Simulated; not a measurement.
# CH₇SSi₂ radical: one molecule under many settings, part 2 of 2

Gaussian basis; the settings change from run to run. The steps go on from the part before.

## Step 7: CAM-B3LYP/cc-pVTZ-DK

This run has coordinates scaled by 0.96, relativity set to scalar, high accuracy, the search for lower states set to full.

Contents of in.yaml:

```yaml
crystal:
  periodic: [false, false, false]
  atoms:
    - {symbol: C, position_ang: [-0.782923, 1.823106, 0.472835]}
    - {symbol: Si, position_ang: [-0.538912, 0.223467, -0.287311]}
    - {symbol: S, position_ang: [1.480118, -0.200443, -0.227679]}
    - {symbol: Si, position_ang: [1.350046, -2.213937, -0.533168]}
    - {symbol: H, position_ang: [-0.469818, 1.810756, 1.472920]}
    - {symbol: H, position_ang: [-1.798593, 2.085106, 0.445197]}
    - {symbol: H, position_ang: [-0.239496, 2.561497, -0.035670]}
    - {symbol: H, position_ang: [-0.983540, 0.227194, -1.642690]}
    - {symbol: H, position_ang: [-1.240611, -0.804696, 0.412881]}
    - {symbol: H, position_ang: [2.688557, -2.712844, -0.561375]}
    - {symbol: H, position_ang: [0.597956, -2.853833, 0.503741]}
basis:
  gaussian: {orbitals: cc-pVTZ-DK}
magnetization: {spin_polarized: true, initial_magnetization: 1}
hamiltonian: {xc: {name: CAM-B3LYP}, pseudopotentials: {relativity: scalar}}
accuracy: high
scf: {lower_state_search: full}
```

The run is started by

```console
$ dft run in.yaml --threads 2 --pin off --events-out ev --progress --plain --max-ram 32768MiB --backend cpu
```

The log of the run, shortened:

```text
Functional definition: CAM-B3LYP
  name "CAM-B3LYP"
  cite "Yanai, Tew & Handy, Chem. Phys. Lett. 393, 51 (2004) doi:10.1016/j.cplett.2004.06.011"
  cite "Iikura, Tsuneda, Yanai & Hirao, J. Chem. Phys. 115, 3540 (2001) doi:10.1063/1.1383587"
  cite "Becke, Phys. Rev. A 38, 3098 (1988) doi:10.1103/PhysRevA.38.3098"
  cite "Lee, Yang & Parr, Phys. Rev. B 37, 785 (1988) doi:10.1103/PhysRevB.37.785"
  cite "Vosko, Wilk & Nusair, Can. J. Phys. 58, 1200 (1980) doi:10.1139/p80-159"
[...]
  # Exact exchange under (alpha + beta erf(omega r))/r, Becke's under what is left of 1/r.
[...]
4103 factors; integrals over basis functions are off by at most 9.5e-9 eV
650 factors; integrals over basis functions are off by at most 2.3e-9 eV
[...]
mean field -27806.16423030 eV, -1021.8576877684 hartree, gradient 5.5e-8 eV, S^2 0.753126; 3 other end points of the search recorded, 0 dependent functions left out
reference -27806.16425329 eV, -1021.8576886132 hartree; 29, 28 occupied and 201, 202 virtual orbitals, 4103 factors
Total energy: -27806.16425329 eV, -1021.8576886132 hartree
Relativity: scalar
```

Run time: 1.8 min. Hardware: 2 threads of AMD EPYC 7R13, shared host; peak memory 2.2 GiB.

⟨S²⟩ 0.753.

## Step 8: wB97X/x2c-TZVPPall

This run has high accuracy, the search for lower states set to off.

Contents of in.yaml:

```yaml
crystal:
  periodic: [false, false, false]
  atoms:
    - {symbol: C, position_ang: [-0.815545, 1.899069, 0.492536]}
    - {symbol: Si, position_ang: [-0.561366, 0.232778, -0.299283]}
    - {symbol: S, position_ang: [1.541790, -0.208794, -0.237165]}
    - {symbol: Si, position_ang: [1.406298, -2.306184, -0.555383]}
    - {symbol: H, position_ang: [-0.489393, 1.886204, 1.534292]}
    - {symbol: H, position_ang: [-1.873534, 2.171986, 0.463747]}
    - {symbol: H, position_ang: [-0.249475, 2.668226, -0.037156]}
    - {symbol: H, position_ang: [-1.024520, 0.236660, -1.711135]}
    - {symbol: H, position_ang: [-1.292304, -0.838225, 0.430084]}
    - {symbol: H, position_ang: [2.800580, -2.825879, -0.584766]}
    - {symbol: H, position_ang: [0.622871, -2.972743, 0.524731]}
basis:
  gaussian: {orbitals: x2c-TZVPPall}
magnetization: {spin_polarized: true, initial_magnetization: 1}
hamiltonian: {xc: {name: wB97X}}
accuracy: high
scf: {lower_state_search: off}
output: {forces: true}
```

The command is unchanged.

The log of the run, shortened:

```text
Functional definition: wB97X
  name "wB97X"
  cite "Chai & Head-Gordon, J. Chem. Phys. 128, 084106 (2008) doi:10.1063/1.2834918"
  cite "Becke, J. Chem. Phys. 107, 8554 (1997) doi:10.1063/1.475007"
[...]
  # The coefficients of nought are those of the uniform gas.
[...]
      + exact_x_lr(omega)
[...]
      + integral(e_c_pw_opposite_spin*poly(b97_u_opposite, 1, cos1, cos2, cos3, cos4))
[...]
4442 factors; integrals over basis functions are off by at most 1.6e-8 eV
593 factors; integrals over basis functions are off by at most 1.9e-9 eV
[...]
mean field -27806.10194911 eV, -1021.8553989769 hartree, gradient 3.4e-8 eV, S^2 0.753622; 0 other end points of the search recorded, 0 dependent functions left out
[...]
reference -27806.10194556 eV, -1021.8553988464 hartree; 29, 28 occupied and 226, 227 virtual orbitals, 4442 factors
Total energy: -27806.10194556 eV, -1021.8553988464 hartree
[...]
Atom 2 at     1.541790    -0.208794    -0.237165 Å, force    -0.092909    -0.086568    -0.015670 eV/Å
Atom 3 at     1.406298    -2.306184    -0.555383 Å, force     0.102116    -0.026148     0.058135 eV/Å
Atom 4 at    -0.489393     1.886204     1.534292 Å, force    -0.020389     0.009791    -0.059397 eV/Å
Atom 5 at    -1.873534     2.171986     0.463747 Å, force     0.069270    -0.003433     0.009190 eV/Å
Atom 6 at    -0.249475     2.668226    -0.037156 Å, force    -0.034323    -0.037997     0.036326 eV/Å
Atom 7 at    -1.024520     0.236660    -1.711135 Å, force     0.029820    -0.000406     0.094258 eV/Å
Atom 8 at    -1.292304    -0.838225     0.430084 Å, force     0.049950     0.064366    -0.046537 eV/Å
Atom 9 at     2.800580    -2.825879    -0.584766 Å, force    -0.092058     0.026683     0.005377 eV/Å
Atom 10 at     0.622871    -2.972743     0.524731 Å, force     0.043744     0.044486    -0.058676 eV/Å
Dipole moment:    -0.233393     0.124800     0.066981 e Å
Checks for a lower state left out: stability, starts, cluster_reference, orbital_swaps, neighbouring_geometries, increment
```

It took 80 s on 2 threads of AMD EPYC 7R13, shared host; peak memory 2.1 GiB.

Largest force 0.128 eV/Å, dipole 1.31 D, ⟨S²⟩ 0.754.

## Step 9: B97M-V/def2-TZVPP

Set apart from the defaults: high accuracy.

Edit in.yaml of step 8 so:

```diff
@@ -15,7 +15,6 @@
 basis:
-  gaussian: {orbitals: x2c-TZVPPall}
+  gaussian: {orbitals: def2-TZVPP}
 magnetization: {spin_polarized: true, initial_magnetization: 1}
-hamiltonian: {xc: {name: wB97X}}
+hamiltonian: {xc: {name: B97M-V}}
 accuracy: high
-scf: {lower_state_search: off}
 output: {forces: true}
```

The command is unchanged.

The log of the run, shortened:

```text
Functional definition: B97M-V
  name "B97M-V"
  cite "Mardirossian & Head-Gordon, J. Chem. Phys. 142, 074111 (2015) doi:10.1063/1.4907719"
  cite "Becke, J. Chem. Phys. 107, 8554 (1997) doi:10.1063/1.475007"
  cite "Vydrov & Van Voorhis, J. Chem. Phys. 133, 244103 (2010) doi:10.1063/1.3521275"
  # Of w^i u^j: cxij and so on, Table III.
[...]
  gx(w, u) = cx00 + cx01*u + cx02*u^2 + (cx10 + cx11*u)*w
  gss(w, u) = css00 + css02*u^2 + css10*w + (css32*w^3 + css42*w^4)*u^2
  gos(w, u) = cos00 + cos01*u + cos03*u^3 + cos10*w + cos32*w^3*u^2
[...]
      + integral(e_c_pw_mod_opposite_spin*gos(b97_w_opposite, b97_u_opposite)) + vv10(b, c)
4461 factors; integrals over basis functions are off by at most 2.1e-8 eV
[...]
mean field -27736.73021562 eV, -1019.3060347932 hartree, gradient 5.5e-8 eV, S^2 0.752973; 0 other end points of the search recorded, 0 dependent functions left out
[...]
Atom 1 at    -0.561366     0.232778    -0.299283 Å, force     0.040392     0.110725     0.055961 eV/Å
Atom 2 at     1.541790    -0.208794    -0.237165 Å, force    -0.095416    -0.050422    -0.008972 eV/Å
Atom 3 at     1.406298    -2.306184    -0.555383 Å, force     0.026012     0.027346    -0.037284 eV/Å
Atom 4 at    -0.489393     1.886204     1.534292 Å, force    -0.068699     0.020604    -0.202911 eV/Å
Atom 5 at    -1.873534     2.171986     0.463747 Å, force     0.215600    -0.029970     0.017361 eV/Å
Atom 6 at    -0.249475     2.668226    -0.037156 Å, force    -0.116082    -0.136304     0.114962 eV/Å
Atom 7 at    -1.024520     0.236660    -1.711135 Å, force     0.004891    -0.012562     0.060601 eV/Å
Atom 8 at    -1.292304    -0.838225     0.430084 Å, force     0.021488     0.039765    -0.045823 eV/Å
Atom 9 at     2.800580    -2.825879    -0.584766 Å, force    -0.017335    -0.000334     0.024043 eV/Å
Atom 10 at     0.622871    -2.972743     0.524731 Å, force     0.019861    -0.000489     0.010013 eV/Å
Dipole moment:    -0.213550     0.189739     0.061351 e Å
```

It took 1.8 min on 2 threads of AMD EPYC 7R13, shared host; peak memory 2.5 GiB.

Largest force 0.218 eV/Å, dipole 1.40 D, ⟨S²⟩ 0.753.

## Step 10: wB97/6-31++G**

Options: charge -1, multiplicity 1.

Edit in.yaml of step 9 so:

```diff
@@ -15,6 +15,5 @@
 basis:
-  gaussian: {orbitals: def2-TZVPP}
-magnetization: {spin_polarized: true, initial_magnetization: 1}
-hamiltonian: {xc: {name: B97M-V}}
-accuracy: high
+  gaussian: {orbitals: "6-31++G**"}
+total_charge: -1
+hamiltonian: {xc: {name: wB97}}
 output: {forces: true}
```

The command is unchanged.

The log of the run, shortened:

```text
Functional definition: wB97
  name "wB97"
  cite "Chai & Head-Gordon, J. Chem. Phys. 128, 084106 (2008) doi:10.1063/1.2834918"
  cite "Becke, J. Chem. Phys. 107, 8554 (1997) doi:10.1063/1.475007"
[...]
  # The coefficients of nought are those of the uniform gas.
[...]
      + integral(e_c_pw_opposite_spin*poly(b97_u_opposite, 1, cos1, cos2, cos3, cos4))
1341 factors; their error is unknown
479 factors; integrals over basis functions are off by at most 2.8e-5 eV
[...]
mean field -27740.79783213 eV, -1019.4555169427 hartree, gradient 3.5e-5 eV, S^2 0.000000; 0 other end points of the search recorded, 0 dependent functions left out
[...]
reference -27740.79780938 eV, -1019.4555161067 hartree; 29, 29 occupied and 101, 101 virtual orbitals, 1341 factors
Total energy: -27740.79780938 eV, -1019.4555161067 hartree
Atom 0 at    -0.815545     1.899069     0.492536 Å, force    -0.254007     0.197895     0.076915 eV/Å
Atom 1 at    -0.561366     0.232778    -0.299283 Å, force     1.343549    -0.839734    -0.376036 eV/Å
Atom 2 at     1.541790    -0.208794    -0.237165 Å, force    -0.269786     1.728748     0.996711 eV/Å
Atom 3 at     1.406298    -2.306184    -0.555383 Å, force    -1.263340    -1.717094    -2.617413 eV/Å
Atom 4 at    -0.489393     1.886204     1.534292 Å, force     0.060071     0.003552     0.122957 eV/Å
Atom 5 at    -1.873534     2.171986     0.463747 Å, force    -0.175912     0.130588     0.034206 eV/Å
Atom 6 at    -0.249475     2.668226    -0.037156 Å, force     0.098586     0.090932    -0.055050 eV/Å
Atom 7 at    -1.024520     0.236660    -1.711135 Å, force    -0.221213     0.116202    -0.061253 eV/Å
Atom 8 at    -1.292304    -0.838225     0.430084 Å, force    -0.188847     0.106528     0.107155 eV/Å
Atom 9 at     2.800580    -2.825879    -0.584766 Å, force     0.518945     0.109861     0.689846 eV/Å
Atom 10 at     0.622871    -2.972743     0.524731 Å, force     0.351956     0.072521     1.081961 eV/Å
Dipole moment:    -0.760037     1.502610     0.556510 e Å
```

Run time: 8 s. Hardware: 2 threads of AMD EPYC 7R13, shared host.

Largest force 3.376 eV/Å.

## Step 11: The runs in one table

```csv
level,charge,multiplicity,geometry,functions,energy (eV),time
BHLYP/x2c-TZVPPall,0,2,relaxed,255,-27806.170,14 s
revPBE/aug-cc-pVTZ,0,2,relaxed,357,-27738.711,12 s
r2SCANh/cc-pVDZ,0,4,shaken,103,-27732.050,16 s
CCSD/cc-pVTZ-DK,0,2,scaled,230,-27763.624,21 s
r2SCAN/def2-TZVPP,0,2,relaxed,255,-27740.699,13 s
CAM-B3LYP/cc-pVTZ-DK,0,2,scaled,230,-27806.164,1.8 min
wB97X/x2c-TZVPPall,0,2,relaxed,255,-27806.102,80 s
B97M-V/def2-TZVPP,0,2,relaxed,255,-27736.730,1.8 min
wB97/6-31++G**,-1,1,relaxed,130,-27740.798,8 s
```

## Step 12: What came out

The summary covers parts 1 to 2.

| quantity | value |
| --- | --- |
| runs | 9 |
| quickest | wB97/6-31++G**, 8 s |
| slowest | CAM-B3LYP/cc-pVTZ-DK, 1.8 min |
| spread of total energies, same state and geometry | 69.4 eV |
| dipole, same state and geometry | 1.31 to 1.40 D |

CAM-B3LYP/cc-pVTZ-DK took 14 times as long as wB97/6-31++G**. The jobs differ in tasks and options as well as level. Total energies at one charge and spin differ by 69 eV between levels, so only differences within one level mean anything. Some of these runs are scalar-relativistic and others not, which shifts the totals of all-electron atoms past neon by eV; core potentials, where a basis has them, take the core out of the total altogether. At the PBE0-D4/def2-TZVP geometry and in the same state, runs without warnings or point charges leave forces up to 0.57 eV/Å (revPBE/aug-cc-pVTZ). At that geometry and state the dipole changes by 7 % between the lowest and highest value.
